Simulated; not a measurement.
# C₉H₂₀: one molecule under many settings

Aim: run C₉H₂₀ under a spread of inputs, and see what each costs and gives.

Program: an electronic-structure code, Gaussian basis. Level of theory: the settings change from run to run. These are calculated values, not measurements.

## 1. The molecule

The geometry comes from an earlier relaxation with PBE0-D4 in a triple-zeta def2 set; it is a stationary point, not always the lowest conformer.

SMILES `CC(C)CC(C)C(C)C`, 29 atoms, charge 0, spin multiplicity 1.

Atoms are counted from 1 here; the program's logs count them from 0.

Bond lengths: C1–C2 1.522 Å, C1–H10 1.092 Å, C1–H11 1.095 Å, C1–H12 1.093 Å, C2–C3 1.521 Å, C2–C4 1.527 Å, C2–H13 1.099 Å, C3–H14 1.095 Å, C3–H15 1.093 Å, C3–H16 1.093 Å, C4–C5 1.537 Å, C4–H17 1.098 Å, C4–H18 1.096 Å, C5–C6 1.524 Å, C5–C7 1.541 Å, C5–H19 1.098 Å, C6–H20 1.093 Å, C6–H21 1.093 Å and more. Angles: C2–C1–H10 112.1°, C2–C1–H11 110.7°, C2–C1–H12 110.8°, H10–C1–H11 107.8°, H10–C1–H12 107.5°, H11–C1–H12 107.6°, C1–C2–C3 110.5°, C1–C2–C4 112.8°, C1–C2–H13 107.8°, C3–C2–C4 110.4°, C3–C2–H13 108.0°, C4–C2–H13 107.2°, C2–C3–H14 110.6°, C2–C3–H15 111.4°, C2–C3–H16 111.4°, H14–C3–H15 107.7°, H14–C3–H16 107.6°, H15–C3–H16 108.0° and more.

Coordinates:

| atom | x (Å) | y (Å) | z (Å) |
| --- | --- | --- | --- |
| C1 | -1.2779 | -0.9132 | -1.8490 |
| C2 | -1.9178 | -0.2502 | -0.6379 |
| C3 | -3.1615 | -1.0142 | -0.2085 |
| C4 | -0.9517 | -0.1016 | 0.5359 |
| C5 | 0.2852 | 0.7662 | 0.2543 |
| C6 | 0.4883 | 1.7971 | 1.3583 |
| C7 | 1.5446 | -0.0803 | -0.0133 |
| C8 | 2.6196 | 0.7170 | -0.7383 |
| C9 | 2.1137 | -0.7194 | 1.2466 |
| H10 | -0.4151 | -0.3534 | -2.2166 |
| H11 | -0.9405 | -1.9257 | -1.6033 |
| H12 | -1.9934 | -0.9936 | -2.6717 |
| H13 | -2.2273 | 0.7619 | -0.9341 |
| H14 | -2.9018 | -2.0321 | 0.1001 |
| H15 | -3.6569 | -0.5279 | 0.6359 |
| H16 | -3.8842 | -1.0908 | -1.0251 |
| H17 | -0.6422 | -1.1024 | 0.8632 |
| H18 | -1.5109 | 0.3228 | 1.3770 |
| H19 | 0.0875 | 1.3238 | -0.6711 |
| H20 | 1.3733 | 2.4156 | 1.1902 |
| H21 | 0.5941 | 1.3182 | 2.3353 |
| H22 | -0.3741 | 2.4660 | 1.4154 |
| H23 | 1.2362 | -0.8932 | -0.6811 |
| H24 | 2.9880 | 1.5437 | -0.1242 |
| H25 | 2.2388 | 1.1396 | -1.6723 |
| H26 | 3.4784 | 0.0861 | -0.9817 |
| H27 | 2.5432 | 0.0323 | 1.9143 |
| H28 | 2.9102 | -1.4234 | 0.9932 |
| H29 | 1.3541 | -1.2687 | 1.8085 |

## 2. r2SCAN/aug-cc-pVDZ

File in.yaml:

```yaml
crystal:
  periodic: [false, false, false]
  atoms:
    - {symbol: C, position_ang: [-1.277947, -0.913244, -1.849045]}
    - {symbol: C, position_ang: [-1.917752, -0.250217, -0.637877]}
    - {symbol: C, position_ang: [-3.161456, -1.014242, -0.208543]}
    - {symbol: C, position_ang: [-0.951711, -0.101586, 0.535929]}
    - {symbol: C, position_ang: [0.285207, 0.766157, 0.254322]}
    - {symbol: C, position_ang: [0.488322, 1.797141, 1.358280]}
    - {symbol: C, position_ang: [1.544611, -0.080283, -0.013277]}
    - {symbol: C, position_ang: [2.619551, 0.716972, -0.738274]}
    - {symbol: C, position_ang: [2.113742, -0.719365, 1.246649]}
    - {symbol: H, position_ang: [-0.415064, -0.353446, -2.216632]}
    - {symbol: H, position_ang: [-0.940536, -1.925650, -1.603331]}
    - {symbol: H, position_ang: [-1.993374, -0.993594, -2.671722]}
    - {symbol: H, position_ang: [-2.227271, 0.761886, -0.934100]}
    - {symbol: H, position_ang: [-2.901792, -2.032138, 0.100130]}
    - {symbol: H, position_ang: [-3.656895, -0.527872, 0.635859]}
    - {symbol: H, position_ang: [-3.884189, -1.090814, -1.025124]}
    - {symbol: H, position_ang: [-0.642210, -1.102418, 0.863203]}
    - {symbol: H, position_ang: [-1.510929, 0.322801, 1.376980]}
    - {symbol: H, position_ang: [0.087463, 1.323753, -0.671078]}
    - {symbol: H, position_ang: [1.373322, 2.415613, 1.190160]}
    - {symbol: H, position_ang: [0.594117, 1.318217, 2.335298]}
    - {symbol: H, position_ang: [-0.374095, 2.466037, 1.415350]}
    - {symbol: H, position_ang: [1.236223, -0.893218, -0.681069]}
    - {symbol: H, position_ang: [2.987981, 1.543668, -0.124186]}
    - {symbol: H, position_ang: [2.238838, 1.139564, -1.672254]}
    - {symbol: H, position_ang: [3.478440, 0.086093, -0.981698]}
    - {symbol: H, position_ang: [2.543177, 0.032308, 1.914349]}
    - {symbol: H, position_ang: [2.910178, -1.423447, 0.993190]}
    - {symbol: H, position_ang: [1.354088, -1.268678, 1.808522]}
basis:
  gaussian: {orbitals: aug-cc-pVDZ}
hamiltonian: {xc: {name: r2SCAN}}
output: {forces: true}
```

Command:

```sh
$ dft run in.yaml --threads 4 --pin off --events-out ev --progress --plain --max-ram 66560MiB --backend cuda --devices 0, --max-vram 37GiB
```

The log of the run (excerpt; [...] marks lines left out):

```text
Functional definition: r2SCAN
  name "r2SCAN"
  cite "Furness, Kaplan, Ning, Perdew & Sun, J. Phys. Chem. Lett. 11, 8208 (2020) doi:10.1021/acs.jpclett.0c02405"
  cite "Furness, Kaplan, Ning, Perdew & Sun, J. Phys. Chem. Lett. 11, 9248 (2020) doi:10.1021/acs.jpclett.0c03077"
  parent r2scan
[...]
3398 factors; their error is unknown
[...]
mean field -9655.04219989 eV, -354.8162564234 hartree, gradient 2.8e-5 eV, S^2 0.000000; 0 other end points of the search recorded, 0 dependent functions left out
[...]
reference -9655.04226112 eV, -354.8162586733 hartree; 37, 37 occupied and 350, 350 virtual orbitals, 3398 factors
Total energy: -9655.04226112 eV, -354.8162586733 hartree
[...]
Atom 22 at     1.236223    -0.893218    -0.681069 Å, force    -0.070180    -0.170526    -0.136866 eV/Å
Atom 23 at     2.987981     1.543668    -0.124186 Å, force     0.077642     0.164876     0.130214 eV/Å
Atom 24 at     2.238838     1.139564    -1.672254 Å, force    -0.079504     0.084308    -0.191147 eV/Å
Atom 25 at     3.478440     0.086093    -0.981698 Å, force     0.175307    -0.129342    -0.048129 eV/Å
Atom 26 at     2.543177     0.032308     1.914349 Å, force     0.092497     0.158083     0.129231 eV/Å
Atom 27 at     2.910178    -1.423447     0.993190 Å, force     0.158282    -0.142034    -0.050609 eV/Å
Atom 28 at     1.354088    -1.268678     1.808522 Å, force    -0.151943    -0.112971     0.121000 eV/Å
Dipole moment:    -0.019165     0.007533    -0.025288 e Å
```

Wall time 7.5 s (1 × H100 (card shared with other runs) with 4 threads of AMD EPYC 7R13, shared host).

Largest force 0.235 eV/Å, dipole 0.16 D.

## 3. wPBEh/def2-mTZVPP

Set apart from the defaults: multiplicity 3, restricted open-shell orbitals, coordinates scaled by 1.12, relativity set to scalar, the search for lower states set to light.

File in.yaml:

```yaml
crystal:
  periodic: [false, false, false]
  atoms:
    - {symbol: C, position_ang: [-1.431301, -1.022833, -2.070930]}
    - {symbol: C, position_ang: [-2.147882, -0.280243, -0.714423]}
    - {symbol: C, position_ang: [-3.540831, -1.135951, -0.233568]}
    - {symbol: C, position_ang: [-1.065917, -0.113776, 0.600240]}
    - {symbol: C, position_ang: [0.319432, 0.858096, 0.284840]}
    - {symbol: C, position_ang: [0.546921, 2.012798, 1.521273]}
    - {symbol: C, position_ang: [1.729964, -0.089916, -0.014870]}
    - {symbol: C, position_ang: [2.933897, 0.803009, -0.826867]}
    - {symbol: C, position_ang: [2.367391, -0.805689, 1.396247]}
    - {symbol: H, position_ang: [-0.464872, -0.395859, -2.482627]}
    - {symbol: H, position_ang: [-1.053401, -2.156728, -1.795731]}
    - {symbol: H, position_ang: [-2.232578, -1.112825, -2.992329]}
    - {symbol: H, position_ang: [-2.494544, 0.853312, -1.046192]}
    - {symbol: H, position_ang: [-3.250007, -2.275995, 0.112145]}
    - {symbol: H, position_ang: [-4.095723, -0.591217, 0.712163]}
    - {symbol: H, position_ang: [-4.350292, -1.221711, -1.148139]}
    - {symbol: H, position_ang: [-0.719276, -1.234708, 0.966787]}
    - {symbol: H, position_ang: [-1.692240, 0.361537, 1.542217]}
    - {symbol: H, position_ang: [0.097959, 1.482604, -0.751607]}
    - {symbol: H, position_ang: [1.538120, 2.705487, 1.332979]}
    - {symbol: H, position_ang: [0.665411, 1.476403, 2.615533]}
    - {symbol: H, position_ang: [-0.418986, 2.761961, 1.585192]}
    - {symbol: H, position_ang: [1.384570, -1.000404, -0.762797]}
    - {symbol: H, position_ang: [3.346539, 1.728908, -0.139088]}
    - {symbol: H, position_ang: [2.507499, 1.276311, -1.872924]}
    - {symbol: H, position_ang: [3.895852, 0.096424, -1.099501]}
    - {symbol: H, position_ang: [2.848358, 0.036185, 2.144071]}
    - {symbol: H, position_ang: [3.259400, -1.594261, 1.112373]}
    - {symbol: H, position_ang: [1.516578, -1.420920, 2.025545]}
basis:
  gaussian: {orbitals: def2-mTZVPP}
magnetization: {spin_polarized: false, initial_magnetization: 2}
hamiltonian: {xc: {name: wPBEh}, pseudopotentials: {relativity: scalar}}
scf: {lower_state_search: light}
output: {forces: true}
```

Launched as before.

The log of the run:

```text
Functional definition: wPBEh
  name "wPBEh"
  cite "Heyd, Scuseria & Ernzerhof, J. Chem. Phys. 118, 8207 (2003) doi:10.1063/1.1564060"
  cite "Krukau, Vydrov, Izmaylov & Scuseria, J. Chem. Phys. 125, 224106 (2006) doi:10.1063/1.2404663"
  cite "Heyd & Scuseria, J. Chem. Phys. 120, 7274 (2004) doi:10.1063/1.1668634"
  cite "Ernzerhof & Perdew, J. Chem. Phys. 109, 3313 (1998) doi:10.1063/1.476928"
  cite "Perdew, Burke & Ernzerhof, Phys. Rev. Lett. 77, 3865 (1996) doi:10.1103/PhysRevLett.77.3865"
  parent pbe
  parameter a = 0.25
  parameter omega = 0.11/bohr
  exchange = wpbe_x - a*pbe_x_sr(omega) + a*exact_x_sr(omega)
  correlation = pbe_c
2539 factors; integrals over basis functions are off by at most 1.2e-3 eV
186 factors; integrals over basis functions are off by at most 2.4e-7 eV
mean field evaluation 1: about -9620.1091 eV, gradient 8.2e1 eV
mean field evaluation 2: about -9620.0936 eV, gradient 8.2e1 eV
mean field evaluation 4: about -9632.6697 eV, gradient 3.8e1 eV
mean field evaluation 8: about -9638.8494 eV, gradient 7.6e0 eV
mean field evaluation 16: about -9639.1714 eV, gradient 5.4e-1 eV
mean field evaluation 32: about -9639.1740 eV, gradient 6.2e-4 eV
mean field evaluation 64: about -9637.4068 eV, gradient 1.4e1 eV
mean field evaluation 96: about -9639.0924 eV, gradient 3.7e-1 eV
mean field evaluation 128: about -9639.1407 eV, gradient 1.4e0 eV
mean field evaluation 160: about -9639.1619 eV, gradient 1.4e-6 eV
mean field evaluation 192: about -9620.9330 eV, gradient 7.8e1 eV
mean field evaluation 224: about -9637.7252 eV, gradient 8.4e0 eV
mean field evaluation 256: about -9639.1577 eV, gradient 7.6e-2 eV
mean field -9639.17396296 eV, -354.2331094719 hartree, gradient 3.9e-7 eV, S^2 2.000000; 10 other end points of the search recorded, 0 dependent functions left out
the calculation of the forces begins
reference -9639.17401768 eV, -354.2331114831 hartree; 38, 36 occupied and 233, 235 virtual orbitals, 2539 factors
Total energy: -9639.17401768 eV, -354.2331114831 hartree
Relativity: scalar
Atom 0 at    -1.431301    -1.022833    -2.070930 Å, force    -0.020139    -0.311309    -0.029371 eV/Å
Atom 1 at    -2.147882    -0.280243    -0.714423 Å, force     0.324063     1.051562    -2.063156 eV/Å
Atom 2 at    -3.540831    -1.135951    -0.233568 Å, force    -0.016814    -0.533883     0.813878 eV/Å
Atom 3 at    -1.065917    -0.113776     0.600240 Å, force    -0.539348    -2.188913     2.203966 eV/Å
Atom 4 at     0.319432     0.858096     0.284840 Å, force    -0.388622     2.377928     1.493647 eV/Å
Atom 5 at     0.546921     2.012798     1.521273 Å, force    -0.311172    -0.517844     0.411299 eV/Å
Atom 6 at     1.729964    -0.089916    -0.014870 Å, force     1.389128    -1.990282    -0.297971 eV/Å
Atom 7 at     2.933897     0.803009    -0.826867 Å, force    -0.036324     1.528053    -0.341828 eV/Å
Atom 8 at     2.367391    -0.805689     1.396247 Å, force    -0.412494     0.452964     0.946157 eV/Å
Atom 9 at    -0.464872    -0.395859    -2.482627 Å, force    -2.421280    -1.428609     1.216825 eV/Å
Atom 10 at    -1.053401    -2.156728    -1.795731 Å, force    -1.003290     2.958229    -0.613899 eV/Å
Atom 11 at    -2.232578    -1.112825    -2.992329 Å, force     1.746049     0.166395     2.183693 eV/Å
Atom 12 at    -2.494544     0.853312    -1.046192 Å, force     0.886638    -3.007309     0.865941 eV/Å
Atom 13 at    -3.250007    -2.275995     0.112145 Å, force    -0.672461     2.962250    -0.884652 eV/Å
Atom 14 at    -4.095723    -0.591217     0.712163 Å, force     1.514825    -1.333680    -2.467167 eV/Å
Atom 15 at    -4.350292    -1.221711    -1.148139 Å, force     2.302894     0.434175     2.144330 eV/Å
Atom 16 at    -0.719276    -1.234708     0.966787 Å, force    -1.000770     2.892707    -1.064231 eV/Å
Atom 17 at    -1.692240     0.361537     1.542217 Å, force     2.010241    -0.845409    -2.152951 eV/Å
Atom 18 at     0.097959     1.482604    -0.751607 Å, force     1.096882    -0.924425     1.366084 eV/Å
Atom 19 at     1.538120     2.705487     1.332979 Å, force    -2.223839    -1.772988    -0.075961 eV/Å
Atom 20 at     0.665411     1.476403     2.615533 Å, force    -0.403523     1.139704    -2.941229 eV/Å
Atom 21 at    -0.418986     2.761961     1.585192 Å, force     1.841918    -1.602607    -0.342949 eV/Å
Atom 22 at     1.384570    -1.000404    -0.762797 Å, force     0.813413     1.854534     1.523514 eV/Å
Atom 23 at     3.346539     1.728908    -0.139088 Å, force    -1.312560    -2.409436    -1.579236 eV/Å
Atom 24 at     2.507499     1.276311    -1.872924 Å, force     0.778309    -1.231621     2.601333 eV/Å
Atom 25 at     3.895852     0.096424    -1.099501 Å, force    -2.507632     0.941349     0.868807 eV/Å
Atom 26 at     2.848358     0.036185     2.144071 Å, force    -1.399782    -1.976119    -2.064982 eV/Å
Atom 27 at     3.259400    -1.594261     1.112373 Å, force    -1.912692     1.709955    -0.064326 eV/Å
Atom 28 at     1.516578    -1.420920     2.025545 Å, force     1.878382     1.604629    -1.655566 eV/Å
Dipole moment:    -0.299198    -0.110317     0.033887 e Å
```

It took 27 s on 1 × H100 (card shared with other runs) with 4 threads of AMD EPYC 7R13, shared host.

Largest force 3.253 eV/Å, dipole 1.54 D.

## 4. SPW92/pcseg-2

Set apart from the defaults: atoms shaken by 0.08 Å, a point charge of 1.00 e beside it.

File in.yaml:

```yaml
crystal:
  periodic: [false, false, false]
  atoms:
    - {symbol: C, position_ang: [-1.192010, -0.957837, -1.772609]}
    - {symbol: C, position_ang: [-1.912900, -0.331403, -0.637306]}
    - {symbol: C, position_ang: [-3.141991, -1.149249, -0.204427]}
    - {symbol: C, position_ang: [-1.014393, -0.033553, 0.516058]}
    - {symbol: C, position_ang: [0.201220, 0.792645, 0.252529]}
    - {symbol: C, position_ang: [0.579391, 1.836351, 1.375761]}
    - {symbol: C, position_ang: [1.551621, -0.059616, -0.006281]}
    - {symbol: C, position_ang: [2.615048, 0.667536, -0.727087]}
    - {symbol: C, position_ang: [2.230761, -0.725846, 1.342487]}
    - {symbol: H, position_ang: [-0.464832, -0.371372, -2.134936]}
    - {symbol: H, position_ang: [-0.977237, -1.850723, -1.586972]}
    - {symbol: H, position_ang: [-2.081061, -0.811682, -2.729065]}
    - {symbol: H, position_ang: [-2.139142, 0.870635, -0.817435]}
    - {symbol: H, position_ang: [-2.794174, -1.913704, 0.076654]}
    - {symbol: H, position_ang: [-3.661478, -0.662892, 0.471523]}
    - {symbol: H, position_ang: [-4.083399, -1.256060, -0.932015]}
    - {symbol: H, position_ang: [-0.607297, -0.942667, 0.876966]}
    - {symbol: H, position_ang: [-1.379118, 0.219268, 1.464932]}
    - {symbol: H, position_ang: [0.114365, 1.433892, -0.589079]}
    - {symbol: H, position_ang: [1.432746, 2.468429, 1.166562]}
    - {symbol: H, position_ang: [0.620620, 1.395058, 2.306579]}
    - {symbol: H, position_ang: [-0.339390, 2.535673, 1.392447]}
    - {symbol: H, position_ang: [1.250796, -0.888042, -0.777240]}
    - {symbol: H, position_ang: [2.977161, 1.556707, -0.205536]}
    - {symbol: H, position_ang: [2.268642, 1.123386, -1.616813]}
    - {symbol: H, position_ang: [3.586504, -0.057766, -1.004623]}
    - {symbol: H, position_ang: [2.498660, 0.058242, 2.058113]}
    - {symbol: H, position_ang: [2.699739, -1.604618, 0.930471]}
    - {symbol: H, position_ang: [1.419890, -1.245149, 1.909180]}
basis:
  gaussian: {orbitals: pcseg-2, point_charges: [{charge: 1.00, position_ang: [8.263, -0.939, 0.277]}]}
hamiltonian: {xc: {name: SPW92}}
```

Same command.

The log of the run (excerpt; [...] marks lines left out):

```text
Functional definition: SPW92
  name "SPW92"
  cite "Dirac, Proc. Camb. Phil. Soc. 26, 376 (1930) doi:10.1017/S0305004100016108"
  cite "Slater, Phys. Rev. 81, 385 (1951) doi:10.1103/PhysRev.81.385"
  cite "Perdew & Wang, Phys. Rev. B 45, 13244 (1992) doi:10.1103/PhysRevB.45.13244"
[...]
2480 factors; their error is unknown
[...]
mean field -9566.11116742 eV, -351.5481012597 hartree, gradient 1.8e-5 eV, S^2 0.000000; 0 other end points of the search recorded, 0 dependent functions left out
reference -9566.11123839 eV, -351.5481038679 hartree; 37, 37 occupied and 513, 513 virtual orbitals, 2480 factors
Total energy: -9566.11123839 eV, -351.5481038679 hartree
```

Wall time 7 s (1 × H100 (card shared with other runs) with 4 threads of AMD EPYC 7R13, shared host).

## 5. wB97X/aug-pcseg-2

File in.yaml:

```yaml
crystal:
  periodic: [false, false, false]
  atoms:
    - {symbol: C, position_ang: [-1.277947, -0.913244, -1.849045]}
    - {symbol: C, position_ang: [-1.917752, -0.250217, -0.637877]}
    - {symbol: C, position_ang: [-3.161456, -1.014242, -0.208543]}
    - {symbol: C, position_ang: [-0.951711, -0.101586, 0.535929]}
    - {symbol: C, position_ang: [0.285207, 0.766157, 0.254322]}
    - {symbol: C, position_ang: [0.488322, 1.797141, 1.358280]}
    - {symbol: C, position_ang: [1.544611, -0.080283, -0.013277]}
    - {symbol: C, position_ang: [2.619551, 0.716972, -0.738274]}
    - {symbol: C, position_ang: [2.113742, -0.719365, 1.246649]}
    - {symbol: H, position_ang: [-0.415064, -0.353446, -2.216632]}
    - {symbol: H, position_ang: [-0.940536, -1.925650, -1.603331]}
    - {symbol: H, position_ang: [-1.993374, -0.993594, -2.671722]}
    - {symbol: H, position_ang: [-2.227271, 0.761886, -0.934100]}
    - {symbol: H, position_ang: [-2.901792, -2.032138, 0.100130]}
    - {symbol: H, position_ang: [-3.656895, -0.527872, 0.635859]}
    - {symbol: H, position_ang: [-3.884189, -1.090814, -1.025124]}
    - {symbol: H, position_ang: [-0.642210, -1.102418, 0.863203]}
    - {symbol: H, position_ang: [-1.510929, 0.322801, 1.376980]}
    - {symbol: H, position_ang: [0.087463, 1.323753, -0.671078]}
    - {symbol: H, position_ang: [1.373322, 2.415613, 1.190160]}
    - {symbol: H, position_ang: [0.594117, 1.318217, 2.335298]}
    - {symbol: H, position_ang: [-0.374095, 2.466037, 1.415350]}
    - {symbol: H, position_ang: [1.236223, -0.893218, -0.681069]}
    - {symbol: H, position_ang: [2.987981, 1.543668, -0.124186]}
    - {symbol: H, position_ang: [2.238838, 1.139564, -1.672254]}
    - {symbol: H, position_ang: [3.478440, 0.086093, -0.981698]}
    - {symbol: H, position_ang: [2.543177, 0.032308, 1.914349]}
    - {symbol: H, position_ang: [2.910178, -1.423447, 0.993190]}
    - {symbol: H, position_ang: [1.354088, -1.268678, 1.808522]}
basis:
  gaussian: {orbitals: aug-pcseg-2}
hamiltonian: {xc: {name: wB97X}}
output: {forces: true}
```

Launched as before.

The log of the run (excerpt; [...] marks lines left out):

```text
Functional definition: wB97X
  name "wB97X"
  cite "Chai & Head-Gordon, J. Chem. Phys. 128, 084106 (2008) doi:10.1063/1.2834918"
  cite "Becke, J. Chem. Phys. 107, 8554 (1997) doi:10.1063/1.475007"
[...]
  # The coefficients of nought are those of the uniform gas.
[...]
      + exact_x_lr(omega)
[...]
      + integral(e_c_pw_opposite_spin*poly(b97_u_opposite, 1, cos1, cos2, cos3, cos4))
3060 factors; their error is unknown
[...]
Atom 25 at     3.478440     0.086093    -0.981698 Å, force    -0.052629     0.038676     0.014495 eV/Å
Atom 26 at     2.543177     0.032308     1.914349 Å, force    -0.021361    -0.037782    -0.034645 eV/Å
Atom 27 at     2.910178    -1.423447     0.993190 Å, force    -0.048119     0.043126     0.017141 eV/Å
Atom 28 at     1.354088    -1.268678     1.808522 Å, force     0.047513     0.030575    -0.025615 eV/Å
Dipole moment:    -0.018974     0.007866    -0.025102 e Å
```

It took 17 s on 1 × H100 (card shared with other runs) with 4 threads of AMD EPYC 7R13, shared host; peak host memory 1.8 GiB.

Largest force 0.181 eV/Å, dipole 0.16 D.

[end of part 1 of 2]
